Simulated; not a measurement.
# P: which structure is lowest, part 2 of 2

2 trial structures of P are relaxed, then compared.

DFT PBEsol, scalar-relativistic, plane waves, PAW. Earlier steps stand in the parts before.

## Step 6: Rough relaxation on the coarse mesh (candidate B)

input.yaml

```yaml
crystal:
  lattice:
    - [-1.6756086745, 1.6756086745, 2.5491941581]
    - [1.6756086745, -1.6756086745, 2.5491941581]
    - [1.6756086745, 1.6756086745, -2.5491941581]
  atoms:
    - { symbol: P, position: [0.0, 0.0, 0.0] }
basis:
  ecutwfc: 420
kpoints:
  mp_grid: { grid: [8, 8, 8] }
hamiltonian:
  xc: pbesol
scf:
  occupations: { method: gaussian, width: 0.1 }
  lower_state_search: "off"
output:
  forces: true
  stress: true
  eigenvalues: true
relax:
  adjacent_minimum: "off"
  f_tol: 0.04
  max_steps: 70
  cell: { stress_tol: 0.4 }
```

What it wrote:

```text
Warning: RAYON_NUM_THREADS=1 ignored (pool sized by the plan → 1); use --threads N
Engine: dft, x86_64-unknown-linux-gnu
Pseudopotentials: kind: paw
Pseudopotential: P, paw, valence charge 5, recommended cutoff 420 eV (normal), P.paw
Functional definition: PBEsol
  exchange = pbesol_x
  correlation = pbesol_c
Crystal: 1 atoms, lattice volume = 28.629 Å³
Basis set: ecut = 420 eV, 549 PW (Γ), exchange–correlation on 48×48×48 points (8 copies of the dense FFT grid, shifted against one another)
Bands: 7, of which v1, the nominal top of the filled ones, is band 3 counted from 1 (2 counted from 0)
Symmetry: 16 space group operations
Space group: I4/mmm (ITA 139), of the structure as read, at distance tolerance 3.1e-5 Å
k-points: 59 of 512
Non-local potential: P, projectors of the file, l = 0: 2, l = 1: 2, l = 2: 2
PAW form: soft (Blöchl's): semilocal exchange-correlation on the pseudo side does not see the compensation charge
PAW frozen core: P, regenerated for the run's functional, and the local potential with it (the file was generated under x = pbe(κ = 0.804, μ = 0.2195149727645171), c = pbe(β = 0.06672455060314922))
PAW one-centre angular grid: P, 110 points (default); XC on 64 Gauss nodes
Initial density: superposition of atomic densities (neutral atoms: chi_scale 0, normalization atom), corrected by the library's trained network
Initial wavefunctions: pseudopotential atomic-orbital guess
Functional: x = pbesol(κ = 0.804, μ = 0.12345679012345678), c = pbesol(β = 0.046)
SCF iter   1: F=—  HF=-737.843231 eV  |F-HF|=—  |Δ(HF+E_count)|=         —  Δρ=2.52e-3  dr2=2.66e-3  ethr=1.77e-3  ⟨swp⟩=8.3  Hψ=3729  notcnv=0
preconditioner: auto → none  [metal: Δε(μ)=0.048 eV  Ē_g=11.315 eV  σ=0.100 eV  W_gap=0.25  n_scr=0 (ndim 8)  ℏωp=15.5 eV  f_vac=0.000  D(μ)=1.44/eV (n_scr^D=14)]
SCF iter   2: F=—  HF=-737.842538 eV  |F-HF|=—  |Δ(HF+E_count)|=   6.93e-4  Δρ=1.00e-3  dr2=3.61e-4  ethr=5.32e-5  ⟨swp⟩=2.1  Hψ=993  notcnv=0
SCF iter   3: F=—  HF=-737.842539 eV  |F-HF|=—  |Δ(HF+E_count)|=   9.00e-7  Δρ=1.85e-4  dr2=5.78e-6  ethr=7.21e-6  ⟨swp⟩=2.4  Hψ=533  notcnv=0
SCF iter   4: F=—  HF=-737.842540 eV  |F-HF|=—  |Δ(HF+E_count)|=   1.50e-6  Δρ=5.41e-5  dr2=1.22e-6  ethr=1.16e-7  ⟨swp⟩=2.3  Hψ=559  notcnv=0
iter 5 did not close the SCF: its close was put off for the readings that it lacked (scf_convergence_deferred on its scf_iter line)
SCF iter   5: F=-737.842540 eV  HF=-737.842540 eV  |F-HF|=6.34e-8  |Δ(HF+E_count)|=   5.50e-7  Δρ=1.41e-5  dr2=8.45e-8  ethr=2.44e-8  ⟨swp⟩=2.3  Hψ=533  notcnv=0
SCF iter   6: F=-737.842540 eV  HF=-737.842540 eV  |F-HF|=4.34e-10  |Δ(HF+E_count)|=   4.57e-8  Δρ=1.21e-6  dr2=6.22e-10  ethr=1.69e-9  ⟨swp⟩=5.1  Hψ=2350  notcnv=0
SCF 1 converged in 6 iterations: F = -737.842540 eV  dr2 = 6.22e-10
relax step   1: F+E_penalty+E_count = -737.84253988 eV  Δ(F+E_penalty+E_count) = +0.000e0 eV  max|allowed force component| = 0.000e0 eV/Å  Δτ_max = 0.0000 Å  P = -17.684 GPa  Ω = 28.629 Å³  (6 SCF iters, dr2 threshold 1.00e-7 eV, accepted)
Crystal: 1 atoms, lattice volume = 24.811 Å³
Basis set: ecut = 420 eV, 493 PW (Γ), exchange–correlation on 48×48×48 points (8 copies of the dense FFT grid, shifted against one another)
Initial density: handed on by an earlier stage of this run
Initial wavefunctions: those handed on with the density
iter 1 solved again at ethr=4.06e-6 eV; its pass at ethr=3.10e-3 eV (dr2=2.03e-4 eV) is discarded
SCF iter   1: F=—  HF=-738.287803 eV  |F-HF|=—  |Δ(HF+E_count)|=         —  Δρ=9.35e-4  dr2=2.11e-4  ethr=4.06e-6  ⟨swp⟩=3.3  Hψ=4729  notcnv=0
preconditioner: auto → none  [metal: Δε(μ)=0.060 eV  Ē_g=11.954 eV  σ=0.100 eV  W_gap=0.31  n_scr=0 (ndim 8)  ℏωp=16.7 eV  f_vac=0.000  D(μ)=1.23/eV (n_scr^D=14)]
SCF iter   2: F=—  HF=-738.287809 eV  |F-HF|=—  |Δ(HF+E_count)|=   6.65e-6  Δρ=4.33e-4  dr2=4.06e-5  ethr=4.06e-6  ⟨swp⟩=1.0  Hψ=413  notcnv=0
SCF iter   3: F=—  HF=-738.287822 eV  |F-HF|=—  |Δ(HF+E_count)|=   1.29e-5  Δρ=5.19e-5  dr2=4.71e-7  ethr=8.13e-7  ⟨swp⟩=2.0  Hψ=551  notcnv=0
SCF iter   4: F=-738.287822 eV  HF=-738.287822 eV  |F-HF|=5.19e-8  |Δ(HF+E_count)|=   1.25e-7  Δρ=1.51e-5  dr2=7.12e-8  ethr=2.00e-9  ⟨swp⟩=6.8  Hψ=2383  notcnv=0
SCF 2 converged in 4 iterations: F = -738.287822 eV  dr2 = 7.12e-8
relax step   2: F+E_penalty+E_count = -738.28782231 eV  Δ(F+E_penalty+E_count) = -4.453e-1 eV  max|allowed force component| = 0.000e0 eV/Å  Δτ_max = 0.0000 Å  P = -19.538 GPa  Ω = 24.811 Å³  energy of the carried Pulay correction = +4.465e-4 eV  (4 SCF iters, dr2 threshold 1.00e-7 eV, accepted)
Crystal: 1 atoms, lattice volume = 21.366 Å³
Basis set: ecut = 420 eV, 435 PW (Γ), exchange–correlation on 48×48×48 points (8 copies of the dense FFT grid, shifted against one another)
iter 1 solved again at ethr=2.60e-6 eV; its pass at ethr=3.10e-3 eV (dr2=1.30e-4 eV) is discarded
SCF iter   1: F=—  HF=-738.717089 eV  |F-HF|=—  |Δ(HF+E_count)|=         —  Δρ=9.04e-4  dr2=1.33e-4  ethr=2.60e-6  ⟨swp⟩=3.1  Hψ=4833  notcnv=0
preconditioner: auto → none  [insulator: Δε(μ)=0.245 eV  Ē_g=12.689 eV  σ=0.100 eV  W_gap=0.74  n_scr=0 (ndim 8)  ℏωp=18.0 eV  f_vac=0.000  D(μ)=0.57/eV (n_scr^D=0)  ε∞_Penn≈3.0]
SCF iter   2: F=—  HF=-738.717100 eV  |F-HF|=—  |Δ(HF+E_count)|=   1.05e-5  Δρ=4.52e-4  dr2=3.23e-5  ethr=2.60e-6  ⟨swp⟩=1.0  Hψ=415  notcnv=0
SCF iter   3: F=—  HF=-738.717106 eV  |F-HF|=—  |Δ(HF+E_count)|=   6.41e-6  Δρ=1.78e-5  dr2=4.48e-8  ethr=2.00e-9  ⟨swp⟩=6.5  Hψ=2696  notcnv=0
SCF iter   4: F=-738.717106 eV  HF=-738.717106 eV  |F-HF|=9.45e-10  |Δ(HF+E_count)|=   7.05e-9  Δρ=2.61e-6  dr2=1.60e-9  ethr=8.96e-10  ⟨swp⟩=2.8  Hψ=1364  notcnv=0
SCF 3 converged in 4 iterations: F = -738.717106 eV  dr2 = 1.60e-9
relax step   3: F+E_penalty+E_count = -738.71710617 eV  Δ(F+E_penalty+E_count) = -4.293e-1 eV  max|allowed force component| = 0.000e0 eV/Å  Δτ_max = 0.0000 Å  P = -19.625 GPa  Ω = 21.366 Å³  energy of the carried Pulay correction = +9.082e-4 eV  (4 SCF iters, dr2 threshold 1.00e-7 eV, accepted)
[... from here on, the SCF cycles and remarks between the steps are left out ...]
relax step   4: F+E_penalty+E_count = -739.07608433 eV  Δ(F+E_penalty+E_count) = -3.590e-1 eV  max|allowed force component| = 0.000e0 eV/Å  Δτ_max = 0.0000 Å  P = -16.662 GPa  Ω = 18.276 Å³  energy of the carried Pulay correction = +1.380e-3 eV  (4 SCF iters, dr2 threshold 1.00e-7 eV, accepted)
relax step   5: F+E_penalty+E_count = -739.30321252 eV  Δ(F+E_penalty+E_count) = -2.271e-1 eV  max|allowed force component| = 0.000e0 eV/Å  Δτ_max = 0.0000 Å  P = -9.564 GPa  Ω = 15.766 Å³  energy of the carried Pulay correction = +1.811e-3 eV  (5 SCF iters, dr2 threshold 1.00e-7 eV, accepted)
relax step   6: F+E_penalty+E_count = -739.42760013 eV  Δ(F+E_penalty+E_count) = -1.244e-1 eV  max|allowed force component| = 0.000e0 eV/Å  Δτ_max = 0.0000 Å  P = -1.258 GPa  Ω = 13.997 Å³  energy of the carried Pulay correction = +2.144e-3 eV  (5 SCF iters, dr2 threshold 1.00e-7 eV, accepted)
relax step   7: F+E_penalty+E_count = -739.47002408 eV  Δ(F+E_penalty+E_count) = -4.242e-2 eV  max|allowed force component| = 0.000e0 eV/Å  Δτ_max = 0.0000 Å  P = +12.168 GPa  Ω = 13.050 Å³  energy of the carried Pulay correction = +2.333e-3 eV  (5 SCF iters, dr2 threshold 1.00e-7 eV, accepted)
relax step   8: F+E_penalty+E_count = -739.50741486 eV  Δ(F+E_penalty+E_count) = -3.739e-2 eV  max|allowed force component| = 0.000e0 eV/Å  Δτ_max = 0.0000 Å  P = +2.803 GPa  Ω = 13.904 Å³  energy of the carried Pulay correction = +2.163e-3 eV  (5 SCF iters, dr2 threshold 1.00e-7 eV, accepted)
relax step   9: F+E_penalty+E_count = -739.51588914 eV  Δ(F+E_penalty+E_count) = -8.474e-3 eV  max|allowed force component| = 0.000e0 eV/Å  Δτ_max = 0.0000 Å  P = +0.239 GPa  Ω = 14.372 Å³  energy of the carried Pulay correction = +2.073e-3 eV  (4 SCF iters, dr2 threshold 1.00e-7 eV, accepted)
relax step  10: F+E_penalty+E_count = -739.53585423 eV  Δ(F+E_penalty+E_count) = -1.997e-2 eV  max|allowed force component| = 0.000e0 eV/Å  Δτ_max = 0.0000 Å  P = -0.685 GPa  Ω = 14.738 Å³  energy of the carried Pulay correction = +2.004e-3 eV  (5 SCF iters, dr2 threshold 1.00e-7 eV, accepted)
relax step  11: F+E_penalty+E_count = -739.54532335 eV  Δ(F+E_penalty+E_count) = -9.469e-3 eV  max|allowed force component| = 0.000e0 eV/Å  Δτ_max = 0.0000 Å  P = +0.676 GPa  Ω = 14.896 Å³  energy of the carried Pulay correction = +1.975e-3 eV  (5 SCF iters, dr2 threshold 1.00e-7 eV, accepted)
relax step  12: F+E_penalty+E_count = -739.54678991 eV  Δ(F+E_penalty+E_count) = -1.467e-3 eV  max|allowed force component| = 0.000e0 eV/Å  Δτ_max = 0.0000 Å  P = -0.322 GPa  Ω = 14.834 Å³  energy of the carried Pulay correction = +1.986e-3 eV  (4 SCF iters, dr2 threshold 1.00e-7 eV, accepted)
relax step  13: F+E_penalty+E_count = -739.54733601 eV  Δ(F+E_penalty+E_count) = -5.461e-4 eV  max|allowed force component| = 0.000e0 eV/Å  Δτ_max = 0.0000 Å  P = -0.004 GPa  Ω = 14.840 Å³  energy of the carried Pulay correction = +1.985e-3 eV  (3 SCF iters, dr2 threshold 1.00e-7 eV, accepted)
Initial wavefunctions: pseudopotential atomic-orbital guess (no wavefunctions were taken with the density)
iter 1 solved again at ethr=6.50e-7 eV; its pass at ethr=3.10e-3 eV (dr2=3.25e-5 eV) is discarded
SCF iter   1: F=—  HF=-739.546865 eV  |F-HF|=—  |Δ(HF+E_count)|=         —  Δρ=1.94e-4  dr2=4.26e-7  ethr=6.50e-7  ⟨swp⟩=2.9  Hψ=5162  notcnv=0
SCF iter   2: F=—  HF=-739.546867 eV  |F-HF|=—  |Δ(HF+E_count)|=   2.04e-6  Δρ=9.76e-5  dr2=1.08e-7  ethr=8.52e-9  ⟨swp⟩=1.7  Hψ=477  notcnv=0
SCF iter   3: F=-739.546868 eV  HF=-739.546868 eV  |F-HF|=6.48e-12  |Δ(HF+E_count)|=   5.93e-7  Δρ=7.37e-7  dr2=3.23e-11  ethr=1.28e-11  ⟨swp⟩=5.2  Hψ=2333  notcnv=0
SCF 14 converged in 3 iterations: F = -739.546868 eV  dr2 = 3.23e-11
relax step  14: F+E_penalty+E_count = -739.54686763 eV  Δ(F+E_penalty+E_count) = +4.684e-4 eV  max|allowed force component| = 0.000e0 eV/Å  Δτ_max = 0.0000 Å  P = -0.017 GPa  Ω = 14.840 Å³  stress off target by 3.33e-1 GPa  SCF on the basis re-selected at this cell (its energy is not comparable with the rows above)  (3 SCF iters)
basis re-selected at this cell: Δ(F+E_penalty+E_count) = +4.684e-4 eV, ΔP = -0.013 GPa vs the last step (what re-selecting the basis moved, of the pressure what is left beyond the Pulay correction that the steps carried, after the strain that the cell walked since its last selection, with what the two solves' SCF thresholds leave and, on support functions, any second-order correction that the steps lacked; it is no measure of the basis error at this ecutwfc). This SCF's stress stands 3.33e-1 GPa from its target on what of the cell is left free (relax.cell.stress_tol is 4.00e-1 GPa) and its largest allowed force component is 0.00e0 eV/Å (relax.f_tol is 4.00e-2 eV/Å): within both
SCF converged after 3 iterations
Free energy (F): -739.546868 eV
Harris-Foulkes:  -739.546868 eV  (|F-HF|=6.48e-12)
Internal energy: -739.545056 eV  (E = F + TS)
E sigma→0 (E₀):  -739.545962 eV
Entropy (-TS):   -0.001811 eV (-1.811 meV/atom)
Fermi energy:    10.532632 eV
--- Per-component energies (eV) ---
  E_band       = 20.372878
  E_kinetic    = 70.720864
  E_local      = -26.004043  (includes V_loc(G=0)·N_el)
  E_nonlocal   = 33.671116
  E_hartree    = 5.363768
  E_xc         = -61.330631
  E_vxc        = -61.179336  (∫ρ·V_xc dr)
  E_paw        = -554.003347  (= ΣΔE_a)
  E_vpaw       = -7.563244  (= ΣTr[D̂ρ^β])
  E_aug_tail   = 0.000004  (compensation charges beyond the density's cutoff)
  E_ewald      = -208.008884
  E_core_change = 0.046096  (= ΣΔE_core)
  E_smearing   = -0.001811  (= −TS)
  E_closure    = 0.000000  (closes the sum)
  Σ components = -739.546868   (vs F -739.546868, Δ=0.00e0)
--- Forces (eV/Å), atoms counted from 1 ---
  atom   1  P      0.00000000     0.00000000     0.00000000
  max |Σ_I F_I| component: 2.47e-32 eV/Å
--- Stress (GPa, compression-positive) ---
       -0.191579      -0.000000      -0.000000
       -0.000000      -0.191579      -0.000000
       -0.000000      -0.000000       0.333194
  P = ⅓ Tr σ = -0.0167 GPa (-0.167 kbar)
--- Band table (eV; the first three rows and the last of 59) ---
  k-point 0: bands = ["-5.6903", "12.1966", "17.0063", "18.8399", "18.8399", "19.5468", "26.5444"]
  k-point 1: bands = ["-4.9076", "12.6159", "14.2469", "16.3894", "18.4268", "22.9305", "23.2412"]
  k-point 2: bands = ["-2.5816", "10.6818", "13.3681", "13.6239", "19.0770", "20.0341", "20.9805"]
  k-point 58: bands = ["-2.8406", "2.4702", "17.1064", "17.1064", "17.9897", "22.3231", "32.9083"]
--- Relaxed structure (13 steps of the walk, 13 accepted, 1 SCFs on fresh bases) ---
  F+E_penalty+E_count = -739.54686763 eV   max|allowed force component| = 0.000e0 eV/Å   (the final SCF, on the basis selected at the relaxed cell)
  cell:  # Å, volume = 14.8401 Å³
    - [-1.1837285636231272, 1.1837285636231272, 2.647731391882214]
    - [1.1837285636231272, -1.1837285636231272, 2.647731391882214]
    - [1.1837285636231272, 1.1837285636231272, -2.647731391882214]
  atoms:
    - { symbol: P, position: [0.0, 0.0, 0.0] }
```

It took 24 s on 1 thread of an x86-64 CPU, shared host; peak memory 0.34 GiB.

The steps of the relaxation:

| step | E - E(step 1) (eV/cell) | largest force component (eV/Å) | pressure (GPa) | volume (Å³) |
| --- | --- | --- | --- | --- |
| 1 | 0.0000 | 0.0000 | -17.68 | 28.63 |
| 2 | -0.4453 | 0.0000 | -19.54 | 24.81 |
| 3 | -0.8746 | 0.0000 | -19.63 | 21.37 |
| 4 | -1.2335 | 0.0000 | -16.66 | 18.28 |
| 5 | -1.4607 | 0.0000 | -9.56 | 15.77 |
| 6 | -1.5851 | 0.0000 | -1.26 | 14.00 |
| 7 | -1.6275 | 0.0000 | 12.17 | 13.05 |
| 8 | -1.6649 | 0.0000 | 2.80 | 13.90 |
| 9 | -1.6733 | 0.0000 | 0.24 | 14.37 |
| 10 | -1.6933 | 0.0000 | -0.69 | 14.74 |
| 11 | -1.7028 | 0.0000 | 0.68 | 14.90 |
| 12 | -1.7043 | 0.0000 | -0.32 | 14.83 |
| 13 | -1.7048 | 0.0000 | 0.00 | 14.84 |
| 14 | -1.7043 | 0.0000 | -0.02 | 14.84 |

Step 1 is the start. Step 14 repeats the geometry before it on a plane-wave basis chosen anew for that cell, so its energy need not be comparable with the rows above.

Lengths and angles in the start's conventional setting:

|  | before | after | change |
| --- | --- | --- | --- |
| a (Å) | 3.351 | 2.367 | -29.4 % |
| b (Å) | 3.351 | 2.367 | -29.4 % |
| c (Å) | 5.098 | 5.295 | +3.9 % |
| volume (Å³/atom) | 28.63 | 14.84 | -48.2 % |
| shortest distance (Å) | 3.351 | 2.367 | -29.4 % |
| space group (0.01 Å) | I4/mmm | I4/mmm | same |

Forces and stress were held to the start's 16 operations: a distortion of lower symmetry was not tested.

## Step 7: Full relaxation (candidate B)

input.yaml

```yaml
crystal:
  lattice:
    - [-1.1837285636, 1.1837285636, 2.6477313919]
    - [1.1837285636, -1.1837285636, 2.6477313919]
    - [1.1837285636, 1.1837285636, -2.6477313919]
  atoms:
    - { symbol: P, position: [0.0, 0.0, 0.0] }
basis:
  ecutwfc: 420
kpoints:
  mp_grid: { grid: [32, 32, 32] }
hamiltonian:
  xc: pbesol
scf:
  occupations: { method: gaussian, width: 0.1 }
output:
  forces: true
  stress: true
  eigenvalues: true
relax:
  adjacent_minimum: "off"
  f_tol: 0.01
  max_steps: 80
  cell: { stress_tol: 0.05 }
```

What it wrote:

```text
Warning: RAYON_NUM_THREADS=1 ignored (pool sized by the plan → 1); use --threads N
[... 6 set-up lines as earlier in the session ...]
Crystal: 1 atoms, lattice volume = 14.840 Å³
Basis set: ecut = 420 eV, 293 PW (Γ), exchange–correlation on 48×48×48 points (8 copies of the dense FFT grid, shifted against one another)
Bands: 7, of which v1, the nominal top of the filled ones, is band 3 counted from 1 (2 counted from 0)
[... 1 set-up line as earlier in the session ...]
Space group: I4/mmm (ITA 139), of the structure as read, at distance tolerance 2.5e-5 Å
k-points: 2393 of 32768
[... 7 set-up lines as earlier in the session ...]
SCF iter   1: F=—  HF=-739.539723 eV  |F-HF|=—  |Δ(HF+E_count)|=         —  Δρ=2.38e-3  dr2=5.21e-4  ethr=1.77e-3  ⟨swp⟩=6.6  Hψ=163359  notcnv=0
preconditioner: auto → none  [metal: Δε(μ)=0.010 eV  Ē_g=15.483 eV  σ=0.100 eV  W_gap=0.06  n_scr=0 (ndim 8)  ℏωp=21.6 eV  f_vac=0.000  D(μ)=0.61/eV (n_scr^D=2)]
SCF iter   2: F=—  HF=-739.539643 eV  |F-HF|=—  |Δ(HF+E_count)|=   8.05e-5  Δρ=1.26e-3  dr2=1.43e-4  ethr=1.04e-5  ⟨swp⟩=1.9  Hψ=39058  notcnv=0  defer=9
SCF iter   3: F=—  HF=-739.539635 eV  |F-HF|=—  |Δ(HF+E_count)|=   8.27e-6  Δρ=3.25e-4  dr2=1.59e-5  ethr=2.87e-6  ⟨swp⟩=2.1  Hψ=21847  notcnv=0  defer=9
SCF iter   4: F=—  HF=-739.539629 eV  |F-HF|=—  |Δ(HF+E_count)|=   5.88e-6  Δρ=1.18e-4  dr2=2.02e-6  ethr=3.18e-7  ⟨swp⟩=1.0  Hψ=15824  notcnv=0  defer=9
SCF iter   5: F=—  HF=-739.539628 eV  |F-HF|=—  |Δ(HF+E_count)|=   6.22e-7  Δρ=5.80e-5  dr2=4.69e-7  ethr=4.04e-8  ⟨swp⟩=2.4  Hψ=21809  notcnv=0  defer=9
SCF iter   6: F=-739.539628 eV  HF=-739.539628 eV  |F-HF|=2.76e-8  |Δ(HF+E_count)|=   1.69e-7  Δρ=1.88e-5  dr2=4.95e-8  ethr=2.00e-9  ⟨swp⟩=5.8  Hψ=94823  notcnv=0
SCF 1 converged in 6 iterations: F = -739.539628 eV  dr2 = 4.95e-8
relax step   1: F+E_penalty+E_count = -739.53962788 eV  Δ(F+E_penalty+E_count) = +0.000e0 eV  max|allowed force component| = 0.000e0 eV/Å  Δτ_max = 0.0000 Å  P = -0.903 GPa  Ω = 14.840 Å³  (6 SCF iters, dr2 threshold 1.00e-7 eV, accepted)
Crystal: 1 atoms, lattice volume = 14.983 Å³
[... 2 set-up lines as earlier in the session ...]
iter 1 solved again at ethr=4.50e-7 eV; its pass at ethr=3.10e-3 eV (dr2=2.25e-5 eV) is discarded
SCF iter   1: F=—  HF=-739.543008 eV  |F-HF|=—  |Δ(HF+E_count)|=         —  Δρ=4.88e-4  dr2=1.72e-5  ethr=4.50e-7  ⟨swp⟩=3.1  Hψ=175242  notcnv=0
preconditioner: auto → none  [metal: Δε(μ)=0.004 eV  Ē_g=15.455 eV  σ=0.100 eV  W_gap=0.02  n_scr=0 (ndim 8)  ℏωp=21.5 eV  f_vac=0.000  D(μ)=0.56/eV (n_scr^D=2)]
SCF iter   2: F=—  HF=-739.543008 eV  |F-HF|=—  |Δ(HF+E_count)|=   4.34e-7  Δρ=2.42e-4  dr2=3.96e-6  ethr=3.43e-7  ⟨swp⟩=1.1  Hψ=16909  notcnv=0
SCF iter   3: F=-739.543009 eV  HF=-739.543009 eV  |F-HF|=5.75e-10  |Δ(HF+E_count)|=   4.82e-7  Δρ=8.76e-6  dr2=5.13e-9  ethr=2.00e-9  ⟨swp⟩=5.6  Hψ=92035  notcnv=0
SCF 2 converged in 3 iterations: F = -739.543009 eV  dr2 = 5.13e-9
relax step   2: F+E_penalty+E_count = -739.54300882 eV  Δ(F+E_penalty+E_count) = -3.381e-3 eV  max|allowed force component| = 0.000e0 eV/Å  Δτ_max = 0.0000 Å  P = -1.069 GPa  Ω = 14.983 Å³  energy of the carried Pulay correction = -3.658e-5 eV  (3 SCF iters, dr2 threshold 1.00e-7 eV, accepted)
Crystal: 1 atoms, lattice volume = 14.863 Å³
Basis set: ecut = 420 eV, 309 PW (Γ), exchange–correlation on 48×48×48 points (8 copies of the dense FFT grid, shifted against one another)
iter 1 solved again at ethr=3.54e-5 eV; its pass at ethr=3.10e-3 eV (dr2=1.77e-3 eV) is discarded
SCF iter   1: F=—  HF=-739.545418 eV  |F-HF|=—  |Δ(HF+E_count)|=         —  Δρ=3.97e-3  dr2=1.97e-3  ethr=3.54e-5  ⟨swp⟩=2.0  Hψ=185233  notcnv=0
preconditioner: auto → none  [metal: Δε(μ)=0.001 eV  Ē_g=15.746 eV  σ=0.100 eV  W_gap=0.01  n_scr=2 (ndim 8)  ℏωp=21.5 eV  f_vac=0.000  D(μ)=0.60/eV (n_scr^D=2)]
SCF iter   2: F=—  HF=-739.544834 eV  |F-HF|=—  |Δ(HF+E_count)|=   5.85e-4  Δρ=1.63e-3  dr2=2.24e-4  ethr=3.54e-5  ⟨swp⟩=1.4  Hψ=18989  notcnv=0
SCF iter   3: F=—  HF=-739.544801 eV  |F-HF|=—  |Δ(HF+E_count)|=   3.26e-5  Δρ=3.30e-4  dr2=7.34e-6  ethr=4.49e-6  ⟨swp⟩=1.4  Hψ=18659  notcnv=0
SCF iter   4: F=—  HF=-739.544801 eV  |F-HF|=—  |Δ(HF+E_count)|=   2.41e-7  Δρ=8.60e-6  dr2=8.58e-9  ethr=2.00e-9  ⟨swp⟩=5.8  Hψ=102361  notcnv=0
SCF iter   5: F=-739.544801 eV  HF=-739.544801 eV  |F-HF|=1.82e-11  |Δ(HF+E_count)|=  4.14e-10  Δρ=1.29e-6  dr2=1.26e-10  ethr=1.72e-10  ⟨swp⟩=1.8  Hψ=48847  notcnv=0
SCF 3 converged in 5 iterations: F = -739.544801 eV  dr2 = 1.26e-10
relax step   3: F+E_penalty+E_count = -739.54480129 eV  Δ(F+E_penalty+E_count) = -1.792e-3 eV  max|allowed force component| = 0.000e0 eV/Å  Δτ_max = 0.0000 Å  P = +3.412 GPa  Ω = 14.863 Å³  energy of the carried Pulay correction = -2.183e-5 eV  (5 SCF iters, dr2 threshold 1.00e-7 eV, accepted)
Crystal: 1 atoms, lattice volume = 15.568 Å³
```

Wall time 2.2 min (1 thread of an x86-64 CPU, shared host).

It was stopped at the time limit.

## Step 8: Results

What follows sums up all 2 parts. Changes of volume or cell count from the first structure of part 1.

Rows marked E are candidates relaxed earlier by the same steps.

```
candidate                                                           start  space group at the end  atoms  volume (Å³/atom)  energy above the lowest (meV/atom)  gap on the mesh (eV)
        A  structure listed in a database for this formula (P2/m, No. 10)                   Pm-3m      2             14.18                                 0.0                  0.00
       E1  structure listed in a database for this formula (C2/m, No. 12)                    C2/m      8             23.83                               231.6                  2.07
```

The lowest is A, in Pm-3m; E1 follows 232 meV/atom higher. The ranking holds among these candidates alone. Candidate A ended in another space group than at the start: P2/m to Pm-3m. Candidate B gave no relaxed structure.

These are semilocal Kohn-Sham gaps, which aren't the measured quantity. Such gaps usually fall short of the measured ones.
